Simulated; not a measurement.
RbLuO2:

```xyz
4
Lattice="1.7000 0.9815 6.3833 -1.7000 0.9815 6.3833 0.0000 -1.9630 6.3833" Properties=species:S:1:pos:R:3 pbc="T T T"
Lu    0.0000    0.0000    9.5750
Rb    0.0000    0.0000    0.0000
O     0.0000    0.0000   14.8795
O     0.0000    0.0000    4.2704
```

Program: an electronic-structure code. Alike in all runs: task single point; potentials or basis built-in PAW; cell as given; cutoff (eV) 420.

Order these runs on this cell by their pressure, lowest first.
A. level PBEsol; spin off; k mesh 9 × 9 × 9; smearing gaussian 0.1 eV
B. level PBE; spin off; k mesh 9 × 9 × 9; smearing gaussian 0.05 eV
C. level BLYP+D3(BJ); spin SOC, no magnetisation; k mesh 7 × 7 × 7; smearing gaussian 0.05 eV

A (1.0 GPa), C (3.3 GPa), B (5.8 GPa).

Caveats: the PAW data sets come from PBE, with cores solved anew for the run's functional, which leaves a small shift of forces and pressure (some runs).

Cost: 3 timed runs behind this (inputs of 4 atoms) needed 4.8 to 19 s of wall time each, on 2 threads of Arm Neoverse V1. The hosts were shared, and the program was a development build.
